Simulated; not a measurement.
**LaVGe3 (P6_3/mmc): energies of magnetic orders**

Which of a few magnetic orders of LaVGe3 (P6_3/mmc) is lowest at one geometry?

Computed with an electronic-structure code (DFT PBE, scalar-relativistic, plane waves, PAW, unless a step's input says otherwise).

## Step 1: Starting point

The structure is hexagonal, space group P6_3/mmc (No. 194). The conventional cell has a = 6.312 Å, b = 6.312 Å, c = 5.662 Å, α = 90.00°, β = 90.00°, γ = 120.00°. Around La (site symmetry -6m2) lie 12 Ge at 3.17 to 3.22 Å. V (site symmetry -3m) is surrounded by 6 Ge at 2.55 Å and 2 V at 2.83 Å. Around Ge (site symmetry mm2) lie 2 V at 2.55 Å and 2 Ge at 2.65 Å.

Coordinates:

```
CELL_PARAMETERS angstrom
6.31204 0.00000 0.00000
-3.15602 5.46638 0.00000
0.00000 0.00000 5.66161
ATOMIC_POSITIONS crystal
La 0.66667 0.33333 0.25000
La 0.33333 0.66667 0.75000
V 0.00000 0.00000 0.00000
V 0.00000 0.00000 0.50000
Ge 0.80646 0.61291 0.75000
Ge 0.38709 0.19354 0.75000
Ge 0.80646 0.19354 0.75000
Ge 0.19354 0.38709 0.25000
Ge 0.61291 0.80646 0.25000
Ge 0.19354 0.80646 0.25000
```

This cell comes from an earlier session at PBE: 19.535 Å³/atom at 0.00 GPa, on a 6×6×6 mesh.

## Step 2: Antiferromagnetic, in the cell as typed

input.yaml

```yaml
crystal:
  lattice:
    - [6.312036808, 0.0, 0.0]
    - [-3.156018404, 5.4663842254, 0.0]
    - [0.0, 0.0, 5.6616124908]
  atoms:
    - { symbol: La, position: [0.6666666667, 0.3333333333, 0.25] }
    - { symbol: La, position: [0.3333333333, 0.6666666667, 0.75] }
    - { symbol: V, position: [0.0, 0.0, 0.0], spin: 1.0 }
    - { symbol: V, position: [0.0, 0.0, 0.5], spin: -1.0 }
    - { symbol: Ge, position: [0.8064551582, 0.6129103164, 0.75] }
    - { symbol: Ge, position: [0.3870896836, 0.1935448418, 0.75] }
    - { symbol: Ge, position: [0.8064551582, 0.1935448418, 0.75] }
    - { symbol: Ge, position: [0.1935448418, 0.3870896836, 0.25] }
    - { symbol: Ge, position: [0.6129103164, 0.8064551582, 0.25] }
    - { symbol: Ge, position: [0.1935448418, 0.8064551582, 0.25] }
basis:
  ecutwfc: 420
  ecutrho_ratio: 4
kpoints:
  mp_grid: { grid: [6, 6, 6] }
hamiltonian:
  xc: pbe
scf:
  occupations: { method: gaussian, width: 0.05 }
  lower_state_search: "off"
output:
  forces: true
  stress: true
  eigenvalues: true
  populations: true
magnetization:
  spin_polarized: true
```

Started as:

```sh
dft run input.yaml --threads 4 --pin off --max-ram 10240MiB --backend cpu --events-out ev --progress --plain --runs-dir out
```

What it wrote (excerpt; [...] marks lines left out):

```text
Warning: RAYON_NUM_THREADS=4 ignored (pool sized by the plan → 4); use --threads N
La: projections on atomic orbitals take those of the free atom [Kr 4d10] 4f0 5s2 5p6 5d1 6s2, of charge +0.00 (hamiltonian.pseudopotentials.projection_atoms); the dataset's partial waves leave at most 1.9e-5 of an orbital's norm unspanned inside its sphere
[...]
Pseudopotentials: kind: paw
Pseudopotential: La, paw, valence charge 11, recommended cutoff 420 eV (normal), La.paw
Pseudopotential: V, paw, valence charge 13, recommended cutoff 420 eV (normal), V.paw
Pseudopotential: Ge, paw, valence charge 14, recommended cutoff 420 eV (normal), Ge.paw
Functional definition: PBE
[...]
Crystal: 10 atoms, lattice volume = 195.348 Å³
Basis set: ecut = 420 eV, 3847 PW (Γ), exchange–correlation on 90×90×80 points (8 copies of the dense FFT grid, shifted against one another)
Bands: 81, of which v1, the nominal top of the filled ones, is band 66 counted from 1 (65 counted from 0)
Symmetry: 12 space group operations
Space group: P-3m1 (ITA 164), of the structure as read, at distance tolerance 5.8e-5 Å
Magnetic group: BNS 194.269 (UNI 1499), of the structure as read, at distance tolerance 5.8e-5 Å
k-points: 34 of 216
[...]
Starting moments: Σ|m| = 2 μB on 2 of 10 sites
Starting magnetic order: altermagnet, g-wave, bulk spin-momentum locking; spin-degenerate planes through Γ normal to [0 0 1], [1 -1 0], [1 2 0], [2 1 0] of the run's lattice
[...]
WARN: the starting moments were not kept: the SCF closed with an absolute magnetisation of 1.2e-4 μB, where they sum to 2 μB in size (2 sites). That is at most 0.1 of that sum. Measured as dr2_m measures the in/out step, that magnetisation stands 3.6e-9 eV from none, at or under the [...]
SCF converged after 27 iterations
Magnetization: 0.0000 μB (66.0000 up, 66.0000 down)
Absolute magnetization: 0.0001 μB (∫|ρ↑−ρ↓|, with the PAW one-centre terms)
Spin contamination: 0.0000 ħ² per cell (⟨S²⟩ above its minimum at these occupations)
[...]
Free energy (F): -44100.614041 eV
[...]
E sigma→0 (E₀):  -44100.611375 eV
Entropy (-TS):   -0.005333 eV (-0.533 meV/atom)
Fermi energy:    13.101203 eV
[...]
--- Forces (eV/Å), atoms counted from 1 ---
  atom   1  La     0.00000000     0.00000000    -0.00000010
  atom   2  La    -0.00000000    -0.00000000     0.00000010
  atom   3  V      0.00000000     0.00000000     0.00000000
  atom   4  V      0.00000000     0.00000000     0.00000000
  atom   5  Ge    -0.00000000     0.00215870     0.00000002
  atom   6  Ge    -0.00186948    -0.00107935     0.00000002
  atom   7  Ge     0.00186948    -0.00107935     0.00000002
  atom   8  Ge     0.00000000    -0.00215870    -0.00000002
[...]
--- Stress (GPa, compression-positive) ---
        0.012916       0.000000       0.000000
        0.000000       0.012916      -0.000000
        0.000000      -0.000000      -0.013207
  P = ⅓ Tr σ = 0.0042 GPa (0.042 kbar)
--- Band table (eV; the first three rows and the last of 68) ---
[...]
--- Löwdin populations: 10 sites ---
  site symbol       q [e]    m [muB]
     0     La     10.8346    -0.0000
     1     La     10.8346    -0.0000
     2      V     12.4834    -0.0000
     3      V     12.4834     0.0001
     4     Ge     14.1718    -0.0000
     5     Ge     14.1718    -0.0000
     6     Ge     14.1718    -0.0000
     7     Ge     14.1718    -0.0000
     8     Ge     14.1718    -0.0000
     9     Ge     14.1718    -0.0000
  spilling = 0.002525 (of n_electrons = 132.000000)
```

It took 35 s on 4 threads of Intel Xeon 6975P-C (Granite Rapids), shared host; peak memory 1.3 GiB.

Result: volume 19.535 Å³/atom, pressure 0.00 GPa, no gap, no moment left.

In this order, neighbours among magnetic atoms: 0 of 2 parallel, 8 of 8 parallel (shell by shell, nearest first).

## Step 3: No spin polarisation

input.yaml: that of step 2 with these lines changed.

```diff
@@ -8,4 +8,4 @@
     - { symbol: La, position: [0.3333333333, 0.6666666667, 0.75] }
-    - { symbol: V, position: [0.0, 0.0, 0.0], spin: 1.0 }
-    - { symbol: V, position: [0.0, 0.0, 0.5], spin: -1.0 }
+    - { symbol: V, position: [0.0, 0.0, 0.0] }
+    - { symbol: V, position: [0.0, 0.0, 0.5] }
     - { symbol: Ge, position: [0.8064551582, 0.6129103164, 0.75] }
@@ -25,3 +25,2 @@
   occupations: { method: gaussian, width: 0.05 }
-  lower_state_search: "off"
 output:
@@ -30,4 +29 @@
   eigenvalues: true
-  populations: true
-magnetization:
-  spin_polarized: true
```

Started as:

```sh
dft run input.yaml --threads 4 --pin off --max-ram 10240MiB --backend cpu --events-out ev --progress --plain --runs-dir out
```

What it wrote (excerpt; [...] marks lines left out):

```text
Warning: RAYON_NUM_THREADS=4 ignored (pool sized by the plan → 4); use --threads N
[...]
Pseudopotentials: kind: paw
Pseudopotential: La, paw, valence charge 11, recommended cutoff 420 eV (normal), La.paw
Pseudopotential: V, paw, valence charge 13, recommended cutoff 420 eV (normal), V.paw
Pseudopotential: Ge, paw, valence charge 14, recommended cutoff 420 eV (normal), Ge.paw
Functional definition: PBE
[...]
Crystal: 10 atoms, lattice volume = 195.348 Å³
Basis set: ecut = 420 eV, 3847 PW (Γ), exchange–correlation on 90×90×80 points (8 copies of the dense FFT grid, shifted against one another)
Bands: 80, of which v1, the nominal top of the filled ones, is band 66 counted from 1 (65 counted from 0)
Symmetry: 24 space group operations
Space group: P63/mmc (ITA 194), of the structure as read, at distance tolerance 5.8e-5 Å
k-points: 28 of 216
[...]
SCF converged after 7 iterations
Free energy (F): -44100.614041 eV
[...]
E sigma→0 (E₀):  -44100.611375 eV
Entropy (-TS):   -0.005332 eV (-0.533 meV/atom)
Fermi energy:    13.101213 eV
[...]
--- Forces (eV/Å), atoms counted from 1 ---
  atom   1  La     0.00000000     0.00000000     0.00000000
  atom   2  La     0.00000000    -0.00000000     0.00000000
  atom   3  V     -0.00000000     0.00000000     0.00000000
  atom   4  V     -0.00000000    -0.00000000     0.00000000
  atom   5  Ge     0.00000000     0.00217921     0.00000000
  atom   6  Ge    -0.00188725    -0.00108960     0.00000000
  atom   7  Ge     0.00188725    -0.00108960     0.00000000
  atom   8  Ge     0.00000000    -0.00217921     0.00000000
[...]
--- Stress (GPa, compression-positive) ---
        0.012787       0.000000       0.000000
        0.000000       0.012787       0.000000
        0.000000       0.000000      -0.012956
  P = ⅓ Tr σ = 0.0042 GPa (0.042 kbar)
--- Band table (eV; the first three rows and the last of 28) ---
[...]
```

Wall time 5.2 s (4 threads of Intel Xeon 6975P-C (Granite Rapids), shared host); peak memory 0.97 GiB.

Read off: volume 19.535 Å³/atom, pressure 0.00 GPa, a metal on this mesh.

## Step 4: The orders side by side

```
                                  order  above the lowest (meV/atom)  largest moment (μB)  pressure (GPa)  gap on the mesh (eV)  order kept
                          ferromagnetic                          0.0                 0.00             0.0                  0.00          no
antiferromagnetic, in the cell as typed                          0.0                 0.00             0.0                  0.00          no
                   no spin polarisation                          0.0                 0.00             0.0                  0.00         yes
```

The first row is the run of the earlier session that started with parallel moments (-4410.0611 eV/atom).

The work goes on in this order: no spin polarisation, the lowest.

## Step 5: Relaxing the chosen order

input.yaml: that of step 3 with these lines changed.

```diff
@@ -29 +29,5 @@
   eigenvalues: true
+relax:
+  f_tol: 0.01
+  max_steps: 30
+  cell: { stress_tol: 0.05 }
```

Started as:

```sh
dft run input.yaml --threads 4 --pin off --max-ram 10240MiB --backend cpu --events-out ev --progress --plain --runs-dir out
```

What it wrote (excerpt; [...] marks lines left out):

```text
Warning: RAYON_NUM_THREADS=4 ignored (pool sized by the plan → 4); use --threads N
[...]
Pseudopotentials: kind: paw
Pseudopotential: La, paw, valence charge 11, recommended cutoff 420 eV (normal), La.paw
Pseudopotential: V, paw, valence charge 13, recommended cutoff 420 eV (normal), V.paw
Pseudopotential: Ge, paw, valence charge 14, recommended cutoff 420 eV (normal), Ge.paw
Functional definition: PBE
[...]
Crystal: 10 atoms, lattice volume = 195.348 Å³
Basis set: ecut = 420 eV, 3847 PW (Γ), exchange–correlation on 90×90×80 points (8 copies of the dense FFT grid, shifted against one another)
Bands: 80, of which v1, the nominal top of the filled ones, is band 66 counted from 1 (65 counted from 0)
Symmetry: 24 space group operations
Space group: P63/mmc (ITA 194), of the structure as read, at distance tolerance 5.8e-5 Å
k-points: 28 of 216
[...]
  F+E_penalty+E_count = -44100.61404150 eV   max|allowed force component| = 2.151e-3 eV/Å   (the final SCF, on the basis selected at the relaxed cell)
  cell:  # Å, volume = 195.3484 Å³
    - [6.312036808028614, 0.0, 0.0]
    - [-3.156018404014307, 5.4663842253752195, 0.0]
    - [0.0, 0.0, 5.6616124908]
  atoms:
    - { symbol: La, position: [0.6666666666666667, 0.33333333333333326, 0.24999999999999994] }
    - { symbol: La, position: [0.33333333333333326, 0.6666666666666666, 0.7499999999999999] }
    - { symbol: V, position: [0.0, 0.0, 0.0] }
    - { symbol: V, position: [0.0, 0.0, 0.4999999999999999] }
    - { symbol: Ge, position: [0.8064551581999999, 0.6129103163999999, 0.7499999999999999] }
    - { symbol: Ge, position: [0.38708968359999996, 0.1935448418, 0.7499999999999999] }
    - { symbol: Ge, position: [0.8064551582, 0.1935448418, 0.7499999999999999] }
    - { symbol: Ge, position: [0.1935448418, 0.3870896836, 0.24999999999999994] }
    - { symbol: Ge, position: [0.6129103164, 0.8064551582, 0.24999999999999994] }
    - { symbol: Ge, position: [0.1935448418, 0.8064551582, 0.24999999999999994] }
```

Wall time 12 s (4 threads of Intel Xeon 6975P-C (Granite Rapids), shared host); peak memory 0.99 GiB.

How the relaxation went:

```
step  energy from step 1 (meV/atom)  largest force component (eV/Å)  pressure (GPa)  volume (Å³/atom)
   1                            0.0                           0.002            0.00            19.535
   2                            0.0                           0.002            0.00            19.535
```

Step 1 is the start. Step 2 repeats the geometry before it on a plane-wave basis chosen anew for the final cell, which leaves the energy as it was. The run keeps the 24 symmetry operations that it found, so it can't reach a distortion that breaks them.

Result: volume 19.535 Å³/atom, pressure 0.00 GPa, metallic.

## Step 6: Outcome

| quantity | value |
| --- | --- |
| orders tried | 3 |
| lowest | no spin polarisation |
| largest moment there | 0.00 μB |
| volume in the chosen order | 19.53 Å³/atom at 0.00 GPa |

What this shows: Of the orders that kept their pattern, the lowest is: no spin polarisation. Where the order wasn't kept, moments died or turned during the run, so that row belongs to another state than the one started. Only these orders were tried, at zero temperature; the one found in experiment may not be among them. A run loses the moments it was seeded with; other starts can end magnetic.
